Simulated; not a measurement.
**C2H5F2In: single points with varied inputs**

How do the results and run time of C2H5F2In respond when the settings are drawn wide?

The runs use an electronic-structure code, Gaussian basis; the settings change from run to run.

2 further runs of the same task are left out: 2 for a known fault of the program. Runs told in other sessions of the task aren't counted.

### 1 The relaxed structure

The geometry comes from an earlier relaxation with PBE0-D4 in a triple-zeta def2 set; it is a stationary point, not always the lowest conformer. In takes a core potential in def2 sets; no spin-orbit term is included.

SMILES `C[CH](F)[InH][F]`, 10 atoms, charge 0, spin multiplicity 1.

Atoms are counted from 1 here; the program's logs count them from 0.

Bond lengths: C1–C2 1.507 Å, C1–H6 1.094 Å, C1–H7 1.093 Å, C1–H8 1.092 Å, C2–F3 1.395 Å, C2–In4 2.174 Å, C2–H9 1.095 Å, In4–F5 1.974 Å, In4–H10 1.703 Å. Angles: C2–C1–H6 110.5°, C2–C1–H7 109.6°, C2–C1–H8 111.9°, H6–C1–H7 108.6°, H6–C1–H8 108.0°, H7–C1–H8 108.2°, C1–C2–F3 109.9°, C1–C2–In4 112.5°, C1–C2–H9 110.0°, F3–C2–In4 110.2°, F3–C2–H9 106.7°, In4–C2–H9 107.3°, C2–In4–F5 104.3°, C2–In4–H10 144.5°, F5–In4–H10 111.2°.

### 2 LC-wPBE/def2-SVPD

This run has density fitting with def2-universal-jkfit, high accuracy.

Input file in.yaml:

```yaml
crystal:
  periodic: [false, false, false]
  atoms:
    - {symbol: C, position_ang: [-0.945190, -0.923744, 0.076008]}
    - {symbol: C, position_ang: [0.419566, -0.432452, 0.485098]}
    - {symbol: F, position_ang: [0.526248, -0.427552, 1.875881]}
    - {symbol: In, position_ang: [0.865112, 1.541162, -0.310137]}
    - {symbol: F, position_ang: [0.376130, 1.420956, -2.219289]}
    - {symbol: H, position_ang: [-1.110913, -1.942102, 0.440876]}
    - {symbol: H, position_ang: [-1.022202, -0.926371, -1.014094]}
    - {symbol: H, position_ang: [-1.741219, -0.289686, 0.472330]}
    - {symbol: H, position_ang: [1.190915, -1.115183, 0.113002]}
    - {symbol: H, position_ang: [1.441554, 3.094962, 0.080325]}
basis:
  gaussian: {orbitals: def2-SVPD, fitting: {mean_field: def2-universal-jkfit}}
hamiltonian: {xc: {name: LC-wPBE}}
accuracy: high
output: {forces: true}
```

Command:

```bash
> dft run in.yaml --threads 4 --pin off --events-out ev --progress --plain --max-ram 10444MiB
```

Standard output, shortened:

```text
Functional definition: LC-wPBE
  name "LC-wPBE"
  cite "Vydrov & Scuseria, J. Chem. Phys. 125, 234109 (2006) doi:10.1063/1.2409292"
  cite "Heyd & Scuseria, J. Chem. Phys. 120, 7274 (2004) doi:10.1063/1.1668634"
  cite "Ernzerhof & Perdew, J. Chem. Phys. 109, 3313 (1998) doi:10.1063/1.476928"
  cite "Perdew, Burke & Ernzerhof, Phys. Rev. Lett. 77, 3865 (1996) doi:10.1103/PhysRevLett.77.3865"
  parent pbe
[...]
612 factors; integrals over basis functions are off by at most 3.6e-1 eV
612 factors; integrals over basis functions are off by at most 6.8e-4 eV
[...]
mean field -12754.75496114 eV, -468.7285993383 hartree, gradient 8.9e-8 eV, S^2 0.000000; 0 other end points of the search recorded, 0 dependent functions left out
[...]
reference -12754.75496114 eV, -468.7285993383 hartree; 28, 28 occupied and 130, 130 virtual orbitals, 612 factors
Total energy: -12754.75496114 eV, -468.7285993383 hartree
Atom 0 at    -0.945190    -0.923744     0.076008 Å, force     0.075983    -0.034985     0.058866 eV/Å
Atom 1 at     0.419566    -0.432452     0.485098 Å, force     0.005364     0.467494    -0.172237 eV/Å
Atom 2 at     0.526248    -0.427552     1.875881 Å, force     0.016537    -0.018730     0.166307 eV/Å
Atom 3 at     0.865112     1.541162    -0.310137 Å, force     0.086814     0.000356     0.428095 eV/Å
Atom 4 at     0.376130     1.420956    -2.219289 Å, force    -0.090378    -0.021467    -0.373915 eV/Å
Atom 5 at    -1.110913    -1.942102     0.440876 Å, force    -0.014831    -0.149270     0.047996 eV/Å
Atom 6 at    -1.022202    -0.926371    -1.014094 Å, force    -0.015783    -0.006253    -0.187234 eV/Å
Atom 7 at    -1.741219    -0.289686     0.472330 Å, force    -0.132271     0.116533     0.067324 eV/Å
Atom 8 at     1.190915    -1.115183     0.113002 Å, force     0.120574    -0.163804    -0.040165 eV/Å
Atom 9 at     1.441554     3.094962     0.080325 Å, force    -0.052009    -0.189874     0.004962 eV/Å
Dipole moment:     0.091818    -0.054844     0.322102 e Å
```

It took 1.6 s on 4 threads of AMD EPYC 9R45, shared host.

Largest force 0.498 eV/Å, dipole 1.63 D.

### 3 wB97X/def2-SVP

This run has a grid of angular degree 23, finite nuclei.

Changes to in.yaml since step 2:

```diff
@@ -14,5 +14,4 @@
 basis:
-  gaussian: {orbitals: def2-SVPD, fitting: {mean_field: def2-universal-jkfit}}
-hamiltonian: {xc: {name: LC-wPBE}}
-accuracy: high
+  gaussian: {orbitals: def2-SVP, final_grid: {core_spheres: 8, valence_spheres: 7, degree: 23}, nuclear_model: gaussian}
+hamiltonian: {xc: {name: wB97X}}
 output: {forces: true}
```

Same command.

Standard output, shortened:

```text
Functional definition: wB97X
  name "wB97X"
  cite "Chai & Head-Gordon, J. Chem. Phys. 128, 084106 (2008) doi:10.1063/1.2834918"
  cite "Becke, J. Chem. Phys. 107, 8554 (1997) doi:10.1063/1.475007"
[...]
  # The coefficients of nought are those of the uniform gas.
[...]
      + exact_x_lr(omega)
[...]
      + integral(e_c_pw_opposite_spin*poly(b97_u_opposite, 1, cos1, cos2, cos3, cos4))
1144 factors; integrals over basis functions are off by at most 1.6e-3 eV
288 factors; integrals over basis functions are off by at most 5.9e-6 eV
[...]
mean field -12756.45294648 eV, -468.7909991489 hartree, gradient 8.1e-5 eV, S^2 0.000000; 0 other end points of the search recorded, 0 dependent functions left out
[...]
reference -12756.45290017 eV, -468.7909974468 hartree; 28, 28 occupied and 79, 79 virtual orbitals, 1144 factors
Total energy: -12756.45290017 eV, -468.7909974468 hartree
Atom 0 at    -0.945190    -0.923744     0.076008 Å, force     0.142249    -0.033007     0.000943 eV/Å
Atom 1 at     0.419566    -0.432452     0.485098 Å, force     0.016452     0.309631     0.338828 eV/Å
Atom 2 at     0.526248    -0.427552     1.875881 Å, force    -0.023091    -0.001618    -0.036242 eV/Å
Atom 3 at     0.865112     1.541162    -0.310137 Å, force    -0.027564    -0.055819    -0.035461 eV/Å
Atom 4 at     0.376130     1.420956    -2.219289 Å, force    -0.016184     0.021624    -0.098029 eV/Å
Atom 5 at    -1.110913    -1.942102     0.440876 Å, force    -0.061545    -0.243804     0.089049 eV/Å
Atom 6 at    -1.022202    -0.926371    -1.014094 Å, force    -0.040645     0.002199    -0.287839 eV/Å
Atom 7 at    -1.741219    -0.289686     0.472330 Å, force    -0.214328     0.172197     0.116238 eV/Å
Atom 8 at     1.190915    -1.115183     0.113002 Å, force     0.196564    -0.203913    -0.142929 eV/Å
Atom 9 at     1.441554     3.094962     0.080325 Å, force     0.028092     0.032508     0.055442 eV/Å
Dipole moment:     0.081767    -0.065273     0.295903 e Å
```

Wall time 0.75 s (4 threads of AMD EPYC 9R45, shared host).

Largest force 0.459 eV/Å, dipole 1.51 D.

### 4 wB97X/def2-TZVP

This run has atoms shaken by 0.03 Å, a grid of angular degree 47.

Input file in.yaml:

```yaml
crystal:
  periodic: [false, false, false]
  atoms:
    - {symbol: C, position_ang: [-0.986855, -0.884251, 0.094473]}
    - {symbol: C, position_ang: [0.416692, -0.493387, 0.518537]}
    - {symbol: F, position_ang: [0.492867, -0.413838, 1.880590]}
    - {symbol: In, position_ang: [0.871668, 1.551190, -0.310311]}
    - {symbol: F, position_ang: [0.387517, 1.419849, -2.216634]}
    - {symbol: H, position_ang: [-1.097264, -1.959190, 0.443197]}
    - {symbol: H, position_ang: [-0.999322, -0.916198, -1.039383]}
    - {symbol: H, position_ang: [-1.702833, -0.284157, 0.437687]}
    - {symbol: H, position_ang: [1.154966, -1.095667, 0.137157]}
    - {symbol: H, position_ang: [1.457955, 3.097070, 0.083616]}
basis:
  gaussian: {orbitals: def2-TZVP, final_grid: {core_spheres: 20, valence_spheres: 16, degree: 47}}
hamiltonian: {xc: {name: wB97X}}
output: {forces: true}
```

Launched as before.

Standard output, shortened:

```text
Functional definition: wB97X
  name "wB97X"
  cite "Chai & Head-Gordon, J. Chem. Phys. 128, 084106 (2008) doi:10.1063/1.2834918"
  cite "Becke, J. Chem. Phys. 107, 8554 (1997) doi:10.1063/1.475007"
[...]
  # The coefficients of nought are those of the uniform gas.
[...]
      + exact_x_lr(omega)
[...]
      + integral(e_c_pw_opposite_spin*poly(b97_u_opposite, 1, cos1, cos2, cos3, cos4))
1329 factors; their error is unknown
324 factors; integrals over basis functions are off by at most 9.4e-6 eV
[...]
mean field -12765.55966902 eV, -469.1256650295 hartree, gradient 8.7e-5 eV, S^2 0.000000; 0 other end points of the search recorded, 0 dependent functions left out
[...]
reference -12765.55962212 eV, -469.1256633059 hartree; 28, 28 occupied and 176, 176 virtual orbitals, 1329 factors
Total energy: -12765.55962212 eV, -469.1256633059 hartree
Atom 0 at    -0.986855    -0.884251     0.094473 Å, force     3.865001    -4.380339    -2.481227 eV/Å
Atom 1 at     0.416692    -0.493387     0.518537 Å, force    -2.113459     3.513305    -0.504392 eV/Å
Atom 2 at     0.492867    -0.413838     1.880590 Å, force     0.223040    -0.356710     1.052720 eV/Å
Atom 3 at     0.871668     1.551190    -0.310311 Å, force    -0.016828    -0.633505     0.295165 eV/Å
Atom 4 at     0.387517     1.419849    -2.216634 Å, force    -0.048584     0.012247    -0.143223 eV/Å
Atom 5 at    -1.097264    -1.959190     0.443197 Å, force    -0.462023     1.189806    -0.305715 eV/Å
Atom 6 at    -0.999322    -0.916198    -1.039383 Å, force    -0.147392     0.110612     1.232547 eV/Å
Atom 7 at    -1.702833    -0.284157     0.437687 Å, force    -2.975220     2.397886     1.531373 eV/Å
Atom 8 at     1.154966    -1.095667     0.137157 Å, force     1.688042    -1.890359    -0.694885 eV/Å
Atom 9 at     1.457955     3.097070     0.083616 Å, force    -0.012578     0.037055     0.017635 eV/Å
Dipole moment:     0.079969    -0.105290     0.351114 e Å
```

It took 2.4 s on 4 threads of AMD EPYC 9R45, shared host; peak memory 0.66 GiB.

Largest force 6.347 eV/Å, dipole 1.80 D.

### 5 wPBEh/def2-TZVPP

Options: coordinates scaled by 0.96.

Input file in.yaml:

```yaml
crystal:
  periodic: [false, false, false]
  atoms:
    - {symbol: C, position_ang: [-0.907383, -0.886794, 0.072967]}
    - {symbol: C, position_ang: [0.402783, -0.415154, 0.465694]}
    - {symbol: F, position_ang: [0.505198, -0.410450, 1.800845]}
    - {symbol: In, position_ang: [0.830507, 1.479516, -0.297731]}
    - {symbol: F, position_ang: [0.361085, 1.364118, -2.130517]}
    - {symbol: H, position_ang: [-1.066477, -1.864418, 0.423241]}
    - {symbol: H, position_ang: [-0.981314, -0.889316, -0.973530]}
    - {symbol: H, position_ang: [-1.671570, -0.278098, 0.453437]}
    - {symbol: H, position_ang: [1.143279, -1.070576, 0.108482]}
    - {symbol: H, position_ang: [1.383892, 2.971163, 0.077112]}
basis:
  gaussian: {orbitals: def2-TZVPP}
hamiltonian: {xc: {name: wPBEh}}
```

Launched as before.

Standard output, shortened:

```text
Functional definition: wPBEh
  name "wPBEh"
  cite "Heyd, Scuseria & Ernzerhof, J. Chem. Phys. 118, 8207 (2003) doi:10.1063/1.1564060"
  cite "Krukau, Vydrov, Izmaylov & Scuseria, J. Chem. Phys. 125, 224106 (2006) doi:10.1063/1.2404663"
  cite "Heyd & Scuseria, J. Chem. Phys. 120, 7274 (2004) doi:10.1063/1.1668634"
  cite "Ernzerhof & Perdew, J. Chem. Phys. 109, 3313 (1998) doi:10.1063/1.476928"
  cite "Perdew, Burke & Ernzerhof, Phys. Rev. Lett. 77, 3865 (1996) doi:10.1103/PhysRevLett.77.3865"
  parent pbe
[...]
1448 factors; their error is unknown
108 factors; integrals over basis functions are off by at most 3.5e-7 eV
[...]
mean field -12759.06998687 eV, -468.8871736092 hartree, gradient 4.0e-5 eV, S^2 0.000000; 0 other end points of the search recorded, 0 dependent functions left out
reference -12759.07004441 eV, -468.8871757238 hartree; 28, 28 occupied and 216, 216 virtual orbitals, 1448 factors
Total energy: -12759.07004441 eV, -468.8871757238 hartree
```

It took 1.2 s on 4 threads of AMD EPYC 9R45, shared host; peak memory 0.53 GiB.

### 6 B2PLYP/def2-mTZVP

Input file in.yaml:

```yaml
crystal:
  periodic: [false, false, false]
  atoms:
    - {symbol: C, position_ang: [-0.945190, -0.923744, 0.076008]}
    - {symbol: C, position_ang: [0.419566, -0.432452, 0.485098]}
    - {symbol: F, position_ang: [0.526248, -0.427552, 1.875881]}
    - {symbol: In, position_ang: [0.865112, 1.541162, -0.310137]}
    - {symbol: F, position_ang: [0.376130, 1.420956, -2.219289]}
    - {symbol: H, position_ang: [-1.110913, -1.942102, 0.440876]}
    - {symbol: H, position_ang: [-1.022202, -0.926371, -1.014094]}
    - {symbol: H, position_ang: [-1.741219, -0.289686, 0.472330]}
    - {symbol: H, position_ang: [1.190915, -1.115183, 0.113002]}
    - {symbol: H, position_ang: [1.441554, 3.094962, 0.080325]}
basis:
  gaussian: {orbitals: def2-mTZVP}
hamiltonian: {xc: {name: B2PLYP}}
output: {forces: true}
```

Same command.

Standard output, shortened:

```text
Functional definition: B2PLYP
  name "B2PLYP"
  cite "Grimme, J. Chem. Phys. 124, 034108 (2006) doi:10.1063/1.2148954"
  cite "Becke, Phys. Rev. A 38, 3098 (1988) doi:10.1103/PhysRevA.38.3098"
  cite "Lee, Yang & Parr, Phys. Rev. B 37, 785 (1988) doi:10.1103/PhysRevB.37.785"
[...]
1264 factors; integrals over basis functions are off by at most 1.1e-3 eV
[...]
mean field -12745.40466614 eV, -468.3849823350 hartree, gradient 4.3e-6 eV, S^2 0.000000; 0 other end points of the search recorded, 0 dependent functions left out
8 core orbitals not correlated: weight in the atoms' cores, before any rotation towards them, 1.000 or more for the frozen orbitals, at most 0.000 for the correlated occupied ones
reference -12745.40485482 eV, -468.3849892688 hartree; 20, 20 occupied and 99, 99 virtual orbitals, 1264 factors
second order -26.33931395 eV of doubles, -0.00000000 eV of singles
[...]
Atom 0 at    -0.945190    -0.923744     0.076008 Å, force    -0.223797    -0.115707    -0.073979 eV/Å
Atom 1 at     0.419566    -0.432452     0.485098 Å, force     0.172383    -0.142925    -0.563961 eV/Å
Atom 2 at     0.526248    -0.427552     1.875881 Å, force     0.041476    -0.022354     0.658163 eV/Å
Atom 3 at     0.865112     1.541162    -0.310137 Å, force     0.108846     0.133358     0.315053 eV/Å
Atom 4 at     0.376130     1.420956    -2.219289 Å, force    -0.118463    -0.021258    -0.489152 eV/Å
Atom 5 at    -1.110913    -1.942102     0.440876 Å, force     0.004338     0.087129    -0.029792 eV/Å
Atom 6 at    -1.022202    -0.926371    -1.014094 Å, force    -0.009370    -0.015038     0.089543 eV/Å
Atom 7 at    -1.741219    -0.289686     0.472330 Å, force     0.060337    -0.058314    -0.024053 eV/Å
Atom 8 at     1.190915    -1.115183     0.113002 Å, force    -0.094323     0.022388     0.057925 eV/Å
Atom 9 at     1.441554     3.094962     0.080325 Å, force     0.058572     0.132722     0.060253 eV/Å
Dipole moment:     0.085114    -0.076003     0.316850 e Å
```

It took 2.2 s on 4 threads of AMD EPYC 9R45, shared host.

Largest force 0.660 eV/Å, dipole 1.62 D.

### 7 rPW86-PBE/def2-TZVP

Set apart from the defaults: charge -1, multiplicity 2, the search for lower states set to light.

Changes to in.yaml since step 6:

```diff
@@ -14,4 +14,6 @@
 basis:
-  gaussian: {orbitals: def2-mTZVP}
-hamiltonian: {xc: {name: B2PLYP}}
-output: {forces: true}
+  gaussian: {orbitals: def2-TZVP}
+total_charge: -1
+magnetization: {spin_polarized: true, initial_magnetization: 1}
+hamiltonian: {xc: {name: rPW86-PBE}}
+scf: {lower_state_search: light}
```

Launched as before.

Standard output:

```text
Functional definition: rPW86-PBE
  name "rPW86-PBE"
  cite "Murray, Lee & Langreth, J. Chem. Theory Comput. 5, 2754 (2009) doi:10.1021/ct900365q"
  cite "Perdew, Burke & Ernzerhof, Phys. Rev. Lett. 77, 3865 (1996) doi:10.1103/PhysRevLett.77.3865"
  parent pbe
  exchange = rpw86_x
  correlation = pbe_c
1280 factors; their error is unknown
mean field evaluation 1: about -12777.1077 eV, gradient 4.3e1 eV
mean field evaluation 2: about -12761.0591 eV, gradient 7.4e1 eV
mean field evaluation 4: about -12786.1118 eV, gradient 6.9e0 eV
mean field evaluation 8: about -12786.3371 eV, gradient 1.3e-1 eV
mean field evaluation 16: about -12786.3148 eV, gradient 1.1e-3 eV
mean field -12786.31478511 eV, -469.8884014775 hartree, gradient 5.0e-5 eV, S^2 0.751552; 1 other end points of the search recorded, 0 dependent functions left out
reference -12786.31493574 eV, -469.8884070129 hartree; 29, 28 occupied and 175, 176 virtual orbitals, 1280 factors
Total energy: -12786.31493574 eV, -469.8884070129 hartree
```

Wall time 3.3 s (4 threads of AMD EPYC 9R45, shared host).

⟨S²⟩ 0.752.

### 8 The runs in one table

```csv
level,charge,multiplicity,geometry,functions,energy (eV),time
LC-wPBE/def2-SVPD,0,1,relaxed,158,-12754.755,1.6 s
wB97X/def2-SVP,0,1,relaxed,107,-12756.453,0.75 s
wB97X/def2-TZVP,0,1,shaken,204,-12765.560,2.4 s
wPBEh/def2-TZVPP,0,1,scaled,244,-12759.070,1.2 s
B2PLYP/def2-mTZVP,0,1,relaxed,127,-12752.516,2.2 s
rPW86-PBE/def2-TZVP,-1,2,relaxed,204,-12786.315,3.3 s
```

### 9 Outcome

| quantity | value |
| --- | --- |
| runs | 6 |
| quickest | wB97X/def2-SVP, 0.75 s |
| slowest | rPW86-PBE/def2-TZVP, 3.3 s |
| spread of total energies, same state and geometry | 3.9 eV |
| dipole, same state and geometry | 1.51 to 1.63 D |

**Reading.** rPW86-PBE/def2-TZVP took 4 times as long as wB97X/def2-SVP. The jobs differ in tasks and options as well as level. The totals spread over 4 eV; they can't be compared across methods or bases. At the PBE0-D4/def2-TZVP geometry and in the same state, the sound runs without point charges leave forces up to 0.66 eV/Å (B2PLYP/def2-mTZVP), against 6.3 eV/Å where the atoms were moved. At that geometry and state the dipole changes by 8 % between the lowest and highest value.
